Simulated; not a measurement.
Crystal: Cu3O2.

```
Cu O
1.0
    -2.02298    2.02298    3.67362
     2.02298   -2.02298    3.67362
     2.02298    2.02298   -3.67362
Cu O
3 2
Direct
  0.00000 0.00000 0.00000
  0.75000 0.25000 0.50000
  0.25000 0.75000 0.50000
  0.50000 0.00000 0.50000
  0.00000 0.50000 0.50000
```

The cell comes from a database or a generator and needn't be the stable form of this composition.

```yaml
Program: an electronic-structure code
Task: relaxation of cell and atoms
Functional: r2SCAN
Potentials_or_basis: built-in PAW
Cutoff: "500 eV (not typed: the program's choice for these potentials)"
k_mesh: 9 × 9 × 9
Occupations: fermi-dirac, width 0.05 eV
Spin: no spin polarisation
```

At the start: volume 12.03 Å³/atom.

Question: Where does the relaxation end?

Answer: It ends after 5 steps and the volume is 11.59 Å³/atom (-3.6 %); space group I4/mmm (No. 139, to 0.05 Å).

Step by step:
```csv
step,energy change (eV),largest force (eV/Å),volume (Å³)
1,0.0000,0.0000,60.14
2,-0.0227,0.0000,59.11
3,-0.0324,0.0000,57.88
4,-0.0324,0.0000,57.96
5,-0.0306,0.0000,57.96
```

Final structure:
```yaml
crystal:
  lattice:
    - [-1.99479, 1.99479, 3.64169]
    - [1.99479, -1.99479, 3.64169]
    - [1.99479, 1.99479, -3.64169]
  atoms:
    - { symbol: Cu, position: [0.00000, 0.00000, 0.00000] }
    - { symbol: Cu, position: [0.75000, 0.25000, 0.50000] }
    - { symbol: Cu, position: [0.25000, 0.75000, 0.50000] }
    - { symbol: O, position: [0.50000, 0.00000, 0.50000] }
    - { symbol: O, position: [0.00000, 0.50000, 0.50000] }
```

Caveat: the plane-wave basis is chosen anew once the cell has moved, so the energies of steps on either side of that aren't comparable; an odd number of electrons without spin polarisation forces a metal; a magnetic or distorted state may lie lower; the run has no spin polarisation; the PAW data sets come from PBE, with cores solved anew for the run's functional, which leaves a small shift of forces and pressure.

Timing: the r2SCAN cell relaxation behind this (5 atoms in its input) took 80 s of wall time on 2 threads of Arm Neoverse V1, with a peak memory of 0.68 GiB. Command: `dft run input.yaml --threads 2 --pin off --max-ram 5632MiB --backend cpu --events-out ev --progress --plain --runs-dir out`. The host was shared with other jobs. The program was a development build.
